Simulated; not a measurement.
**Al(001) (P6_3/mmc bulk, slab 19 Å thick) with one adsorbed N in a 2 × 2 cell: simulated STM**

The task: relax Al(001) (P6_3/mmc bulk, slab 19 Å thick) with one adsorbed N in a 2 × 2 cell and compute the vacuum tail of its states by energy, as an STM tip samples it, and see how charge moves on adsorption.

Program: an electronic-structure code. Level of theory: DFT PBE, scalar-relativistic, plane waves, PAW. These are calculated values, not measurements.

## Step 1: Starting point

The structure is monoclinic, space group Cm (No. 8). The conventional cell has a = 9.793 Å, b = 5.654 Å, c = 39.672 Å, α = 90.00°, β = 90.00°, γ = 90.00°. Around Al (site symmetry m) lie 9 Al at 2.82 to 2.83 Å. Al (site symmetry 1) has 9 Al at 2.82 to 2.83 Å as nearest neighbours. Around Al (site symmetry 1) lie 12 Al at 2.82 to 2.83 Å. Al (site symmetry m) has 12 Al at 2.82 to 2.83 Å as nearest neighbours. Only part of the 28 independent sites is listed.

Structure file:

```cif
data_structure
_symmetry_space_group_name_H-M 'P 1'
_symmetry_Int_Tables_number 1
_cell_length_a 5.6542
_cell_length_b 5.6542
_cell_length_c 39.6720
_cell_angle_alpha 90.000
_cell_angle_beta 90.000
_cell_angle_gamma 120.000
_cell_volume 1098.37
loop_
_atom_site_label
_atom_site_type_symbol
_atom_site_fract_x
_atom_site_fract_y
_atom_site_fract_z
_atom_site_occupancy
Al1 Al 0.16667 0.33333 0.25207 1
Al2 Al 0.16667 0.83333 0.25207 1
Al3 Al 0.66667 0.33333 0.25207 1
Al4 Al 0.66667 0.83333 0.25207 1
Al5 Al 0.00000 0.00000 0.30995 1
Al6 Al 0.00000 0.50000 0.30995 1
Al7 Al 0.50000 0.00000 0.30995 1
Al8 Al 0.50000 0.50000 0.30995 1
Al9 Al 0.33333 0.16667 0.36784 1
Al10 Al 0.33333 0.66667 0.36784 1
Al11 Al 0.83333 0.16667 0.36784 1
Al12 Al 0.83333 0.66667 0.36784 1
Al13 Al 0.00000 0.00000 0.42573 1
Al14 Al 0.00000 0.50000 0.42573 1
Al15 Al 0.50000 0.00000 0.42573 1
Al16 Al 0.50000 0.50000 0.42573 1
Al17 Al 0.16667 0.33333 0.48362 1
Al18 Al 0.16667 0.83333 0.48362 1
Al19 Al 0.66667 0.33333 0.48362 1
Al20 Al 0.66667 0.83333 0.48362 1
Al21 Al 0.00000 0.00000 0.54150 1
Al22 Al 0.00000 0.50000 0.54150 1
Al23 Al 0.50000 0.00000 0.54150 1
Al24 Al 0.50000 0.50000 0.54150 1
Al25 Al 0.33333 0.16667 0.59939 1
Al26 Al 0.33333 0.66667 0.59939 1
Al27 Al 0.83333 0.16667 0.59939 1
Al28 Al 0.83333 0.66667 0.59939 1
Al29 Al 0.00000 0.00000 0.65728 1
Al30 Al 0.00000 0.50000 0.65728 1
Al31 Al 0.50000 0.00000 0.65728 1
Al32 Al 0.50000 0.50000 0.65728 1
Al33 Al 0.16667 0.33333 0.71516 1
Al34 Al 0.16667 0.83333 0.71516 1
Al35 Al 0.66667 0.33333 0.71516 1
Al36 Al 0.66667 0.83333 0.71516 1
N1 N 0.66667 0.58333 0.74793 1
```

Slab cut from the bulk at the bulk's listed lattice constants, lower half held.

## Step 2: Relaxing the atoms

File input.yaml:

```yaml
crystal:
  lattice:
    - [5.65415404, 0.0, 0.0]
    - [-2.82707702, 4.89664104, 0.0]
    - [0.0, 0.0, 39.6719863132]
  atoms:
    - { symbol: Al, position: [0.166666665, 0.33333333, 0.2520670359] }
    - { symbol: Al, position: [0.166666665, 0.83333333, 0.2520670359] }
    - { symbol: Al, position: [0.666666665, 0.33333333, 0.2520670359] }
    - { symbol: Al, position: [0.666666665, 0.83333333, 0.2520670359] }
    - { symbol: Al, position: [0.0, 0.0, 0.3099541922] }
    - { symbol: Al, position: [0.0, 0.5, 0.3099541922] }
    - { symbol: Al, position: [0.5, 0.0, 0.3099541922] }
    - { symbol: Al, position: [0.5, 0.5, 0.3099541922] }
    - { symbol: Al, position: [0.333333335, 0.16666667, 0.3678413393] }
    - { symbol: Al, position: [0.333333335, 0.66666667, 0.3678413393] }
    - { symbol: Al, position: [0.833333335, 0.16666667, 0.3678413393] }
    - { symbol: Al, position: [0.833333335, 0.66666667, 0.3678413393] }
    - { symbol: Al, position: [0.0, 0.0, 0.4257284956] }
    - { symbol: Al, position: [0.0, 0.5, 0.4257284956] }
    - { symbol: Al, position: [0.5, 0.0, 0.4257284956] }
    - { symbol: Al, position: [0.5, 0.5, 0.4257284956] }
    - { symbol: Al, position: [0.166666665, 0.33333333, 0.4836156427] }
    - { symbol: Al, position: [0.166666665, 0.83333333, 0.4836156427] }
    - { symbol: Al, position: [0.666666665, 0.33333333, 0.4836156427] }
    - { symbol: Al, position: [0.666666665, 0.83333333, 0.4836156427] }
    - { symbol: Al, position: [0.0, 0.0, 0.5415027898] }
    - { symbol: Al, position: [0.0, 0.5, 0.5415027898] }
    - { symbol: Al, position: [0.5, 0.0, 0.5415027898] }
    - { symbol: Al, position: [0.5, 0.5, 0.5415027898] }
    - { symbol: Al, position: [0.333333335, 0.16666667, 0.599389946] }
    - { symbol: Al, position: [0.333333335, 0.66666667, 0.599389946] }
    - { symbol: Al, position: [0.833333335, 0.16666667, 0.599389946] }
    - { symbol: Al, position: [0.833333335, 0.66666667, 0.599389946] }
    - { symbol: Al, position: [0.0, 0.0, 0.6572770931] }
    - { symbol: Al, position: [0.0, 0.5, 0.6572770931] }
    - { symbol: Al, position: [0.5, 0.0, 0.6572770931] }
    - { symbol: Al, position: [0.5, 0.5, 0.6572770931] }
    - { symbol: Al, position: [0.166666665, 0.33333333, 0.7151642494] }
    - { symbol: Al, position: [0.166666665, 0.83333333, 0.7151642494] }
    - { symbol: Al, position: [0.666666665, 0.33333333, 0.7151642494] }
    - { symbol: Al, position: [0.666666665, 0.83333333, 0.7151642494] }
    - { symbol: "N", position: [0.666666665, 0.58333333, 0.7479329641], spin: 3.0 }
basis:
  ecutwfc: 420.0
  fft_grid_basis: typed
kpoints:
  mp_grid: { grid: [6, 6, 1] }
hamiltonian:
  xc: pbe
  pseudopotentials: { kind: paw }
scf:
  occupations: { method: gaussian, width: 0.1 }
output:
  forces: true
  eigenvalues: true
  populations: true
efield:
  axis: 3
  dipole_correction: true
  ramp_width: 0.04
magnetization:
  spin_polarized: true
relax:
  adjacent_minimum: "off"
  f_tol: 0.04
  max_steps: 40
  constraints: [{ sites: [0, 1, 2, 3, 4, 5, 6, 7, 8, 9, 10, 11, 12, 13, 14, 15] }]
```

The run is started by

```
$ dft run input.yaml --threads 4 --pin off --max-ram 8847MiB --backend cpu --events-out ev --progress --plain --runs-dir out
```

Log:

```text
Warning: RAYON_NUM_THREADS=4 ignored (pool sized by the plan → 4); use --threads N
Engine: dft, aarch64-unknown-linux-gnu
Pseudopotentials: kind: paw
Pseudopotential: Al, paw, valence charge 3, recommended cutoff 420 eV (normal), Al.paw
Pseudopotential: N, paw, valence charge 5, recommended cutoff 420 eV (normal), N.paw
Functional definition: PBE
  parameter kappa = 0.804
  parameter beta = 0.06672455060314922
  exchange = pbe_x(kappa = kappa, mu = beta*pi^2/3)
  correlation = pbe_c(beta = beta)
Crystal: 37 atoms, lattice volume = 1098.373 Å³
Basis set: ecut = 420 eV, 21481 PW (Γ), exchange–correlation on 80×80×540 points (8 copies of the dense FFT grid, shifted against one another)
Bands: 95, of which v1, the nominal top of the filled ones, is band 57 counted from 1 (56 counted from 0)
Symmetry: 2 space group operations
k-points: 13 of 36 (time reversal used)
Non-local potential: Al, projectors of the file, l = 0: 2, l = 1: 2, l = 2: 1
Non-local potential: N, projectors of the file, l = 0: 2, l = 1: 2, l = 2: 1
PAW form: soft (Blöchl's): semilocal exchange-correlation on the pseudo side does not see the compensation charge
PAW one-centre angular grid: Al, 110 points (default); XC on 64 Gauss nodes
PAW one-centre angular grid: N, 110 points (default); XC on 64 Gauss nodes
Initial density: superposition of atomic densities (neutral atoms: chi_scale 0, normalization atom)
Starting moments: Σ|m| = 3 μB on 1 of 37 sites
Initial wavefunctions: pseudopotential atomic-orbital guess
Functional: x = pbe(κ = 0.804, μ = 0.2195149727645171), c = pbe(β = 0.06672455060314922)
SCF iter   1: F=—  HF=-19732.899934 eV  |F-HF|=—  |Δ(HF+E_count)|=         —  Δρ=2.78e-2 (↑1.15e-2 ↓2.78e-2)  dr2=4.40e1  dr2_m=2.51e0  M=0.609 μB ∫|m|=1.194 μB  β_m=0.30  ethr=3.10e-3  p=-0.000 e·Å  D=-2.74e-9 V/Å  ΔV_dip=0.00 eV  dr2_dipole=1.36e1  V_vac-E_F(+/−)=7.09/7.09 eV  ⟨swp⟩=8.2  Hψ=14404  notcnv=0  defer=106
efield: sawtooth ramp at fractional position 0.9800 (placed from the atoms, in the widest stretch of the axis that holds none; the zero of the levels goes with the place), width 0.0400; the density the first Hamiltonian is built on has a dipole p = -0.000 e·Å; the dipole correction subtracts the counter field D = -2.74e-9 V/Å, which shifts the + side's vacuum level by +0.00 eV against the − side's; the planar-averaged density in the ramp window peaks in size at 1.6e-8 e/Å³
preconditioner: auto → LDOS  [metal: Δε(μ)=0.004 eV  Ē_g=6.976 eV  σ=0.100 eV  W_gap=0.02  n_scr=124 (ndim 8)  ℏωp=11.9 eV  f_vac=0.403  D(μ)=16.32/eV (n_scr^D=98)]
spin=Collinear: LDOS preconditioning applied to the charge; magnetization (m = ρ↑ − ρ↓) channel mixes plain (no charge-response kernel on spin).
SCF iter   2: F=—  HF=-19731.690025 eV  |F-HF|=—  |Δ(HF+E_count)|=    1.21e0  Δρ=2.08e-2 (↑8.01e-3 ↓2.08e-2)  dr2=2.40e1  dr2_m=1.37e0  M=0.479 μB ∫|m|=1.005 μB  β_m=0.30  ethr=3.10e-3  p=-0.035 e·Å  D=-5.80e-3 V/Å  ΔV_dip=0.23 eV  dr2_dipole=1.02e1  V_vac-E_F(+/−)=6.40/6.17 eV  ⟨swp⟩=2.0  Hψ=3788  notcnv=0  defer=473  κ⁻¹=1.0e0(r=1)
SCF iter   3: F=—  HF=-19729.810543 eV  |F-HF|=—  |Δ(HF+E_count)|=    1.88e0  Δρ=9.71e-3 (↑9.71e-3 ↓6.16e-3)  dr2=8.19e-1  dr2_m=5.58e-1  M=0.599 μB ∫|m|=1.072 μB  β_m=0.30  ethr=3.10e-3  p=-0.178 e·Å  D=-2.93e-2 V/Å  ΔV_dip=1.16 eV  dr2_dipole=7.48e-2  V_vac-E_F(+/−)=5.00/3.84 eV  ⟨swp⟩=3.3  Hψ=4043  notcnv=0  defer=498  κ⁻¹=2.0e-2(r=2)
SCF iter   4: F=—  HF=-19729.932999 eV  |F-HF|=—  |Δ(HF+E_count)|=   1.22e-1  Δρ=6.93e-3 (↑6.19e-3 ↓6.93e-3)  dr2=3.14e-1  dr2_m=4.05e-1  M=0.478 μB ∫|m|=0.902 μB  β_m=0.30  ethr=7.25e-4  p=-0.164 e·Å  D=-2.70e-2 V/Å  ΔV_dip=1.07 eV  dr2_dipole=1.58e-1  V_vac-E_F(+/−)=5.30/4.23 eV  ⟨swp⟩=2.3  Hψ=4084  notcnv=0  defer=749  κ⁻¹=1.6e-3(r=3)
[... 97 lines left out ...]
  atoms:
    - { symbol: Al, position: [0.166666665, 0.33333333249999997, 0.25206703589999996] }
    - { symbol: Al, position: [0.16666666499999988, 0.8333333325000001, 0.25206703589999996] }
    - { symbol: Al, position: [0.6666666649999999, 0.3333333325, 0.25206703589999996] }
    - { symbol: Al, position: [0.6666666649999999, 0.8333333325, 0.25206703589999996] }
    - { symbol: Al, position: [-3.0814879110195774e-33, -4.5759192253528225e-17, 0.3099541921999999] }
    - { symbol: Al, position: [0.0, 0.49999999999999994, 0.3099541921999999] }
    - { symbol: Al, position: [0.49999999999999994, -4.575919226645292e-17, 0.3099541921999999] }
    - { symbol: Al, position: [0.5, 0.49999999999999994, 0.3099541921999999] }
    - { symbol: Al, position: [0.33333333499999995, 0.16666666749999998, 0.36784133929999996] }
    - { symbol: Al, position: [0.333333335, 0.6666666674999999, 0.36784133929999996] }
    - { symbol: Al, position: [0.8333333349999998, 0.16666666749999992, 0.36784133929999996] }
    - { symbol: Al, position: [0.8333333349999998, 0.6666666674999999, 0.36784133929999996] }
    - { symbol: Al, position: [-3.0814879110195774e-33, -4.5759192253528225e-17, 0.42572849559999987] }
    - { symbol: Al, position: [0.0, 0.49999999999999994, 0.42572849559999987] }
    - { symbol: Al, position: [0.49999999999999994, -4.575919226645292e-17, 0.42572849559999987] }
    - { symbol: Al, position: [0.5, 0.49999999999999994, 0.42572849559999987] }
    - { symbol: Al, position: [0.16534915404295283, 0.3326745770214764, 0.48439747863225835] }
    - { symbol: Al, position: [0.16430144245368838, 0.8321507212268443, 0.4847325992597433] }
    - { symbol: Al, position: [0.6651760903791349, 0.3334189367718006, 0.484784064600272] }
    - { symbol: Al, position: [0.6651760903791348, 0.8317571536073342, 0.484784064600272] }
    - { symbol: Al, position: [-0.0028149733004869354, -0.0008528926151161094, 0.5441255749464355] }
    - { symbol: Al, position: [-0.0028149733004868838, 0.49803791931462915, 0.5441255749464355] }
    - { symbol: Al, position: [0.4972098796540405, -0.0013950601729797168, 0.5441250738542219] }
    - { symbol: Al, position: [0.49627954506496563, 0.49813977253248287, 0.5440575913585673] }
    - { symbol: Al, position: [0.3294203896620502, 0.16452803121294554, 0.6041786469817458] }
    - { symbol: Al, position: [0.3294203896620501, 0.6648923584491044, 0.6041786469817458] }
    - { symbol: Al, position: [0.8271441941386733, 0.16357209706933662, 0.6041532703809723] }
    - { symbol: Al, position: [0.828253917302026, 0.6641269586510129, 0.6031433865689286] }
    - { symbol: Al, position: [-0.0089845815455975, -0.007420893879912817, 0.6626705026733167] }
    - { symbol: Al, position: [-0.00898458154559753, 0.49843631233431523, 0.6626705026733167] }
    - { symbol: Al, position: [0.4931916451311371, -0.00340417743443147, 0.6638981763358586] }
    - { symbol: Al, position: [0.4967261549247166, 0.4983630774623582, 0.6626857040906182] }
    - { symbol: Al, position: [0.15940486893253894, 0.3297024344662695, 0.718167929224536] }
    - { symbol: Al, position: [0.16989055825849955, 0.8349452791292498, 0.7259608118073434] }
    - { symbol: Al, position: [0.654006899744386, 0.3189627604070119, 0.7260123443166245] }
    - { symbol: Al, position: [0.6540068997443859, 0.8350441393373739, 0.7260123443166245] }
    - { symbol: N, position: [0.8260002874027695, 0.6630001437013848, 0.7446801042164947] }
--- Löwdin populations: 37 sites ---
  site symbol       q [e]    m [muB]
     0     Al      2.9357    -0.0000
     1     Al      2.9454    -0.0000
     2     Al      2.9454    -0.0000
     3     Al      2.9454    -0.0000
     4     Al      2.9478    -0.0000
     5     Al      2.9478    -0.0000
     6     Al      2.9394    -0.0000
     7     Al      2.9477    -0.0000
     8     Al      2.9766    -0.0000
     9     Al      2.9766    -0.0000
    10     Al      2.9766    -0.0000
    11     Al      2.9677    -0.0000
    12     Al      2.9383     0.0000
    13     Al      2.9383     0.0000
    14     Al      2.9445     0.0000
    15     Al      2.9380     0.0000
    16     Al      2.9690    -0.0000
    17     Al      2.9709    -0.0000
    18     Al      2.9712     0.0000
    19     Al      2.9712     0.0000
    20     Al      2.9414    -0.0000
    21     Al      2.9414    -0.0000
    22     Al      2.9373     0.0000
    23     Al      2.9414    -0.0000
    24     Al      2.9740    -0.0000
    25     Al      2.9740    -0.0000
    26     Al      2.9745    -0.0000
    27     Al      2.9709    -0.0000
    28     Al      2.9632     0.0000
    29     Al      2.9632     0.0000
    30     Al      2.9650    -0.0000
    31     Al      2.9630     0.0000
    32     Al      3.0483     0.0000
    33     Al      2.5585    -0.0000
    34     Al      2.5581    -0.0000
    35     Al      2.5581    -0.0000
    36      N      5.9659     0.0000
  spilling = 0.015118 (of n_electrons = 113.000000)
```

Wall time 19 min (4 threads of Arm Neoverse V2, shared host); peak memory 3.7 GiB.

Step by step:

| step | energy from step 1 (eV/cell) | largest force component (eV/Å) |
| --- | --- | --- |
| 1 | 0.0000 | 2.5451 |
| 2 | -0.4790 | 1.7169 |
| 3 | -0.8220 | 0.9534 |
| 4 | -1.1447 | 0.9875 |
| 5 | -1.3340 | 1.6258 |
| 6 | -1.6241 | 0.4322 |
| 7 | -1.6574 | 0.0430 |
| 8 | -1.6576 | 0.0384 |

Step 1 is the start.

A dipole layer in the vacuum cancels the field that periodic copies would set up if the slab's two faces differ.

Atoms 1, 2, 3, 4, 5, 6, 7, 8, 9, 10, 11, 12, 13, 14, 15, 16, counted from 1, stay fixed.

This gives work function 4.61 eV (top face), 4.08 eV (bottom face); dipole along +c -0.081 e·Å per cell.

[end of part 1 of 4]
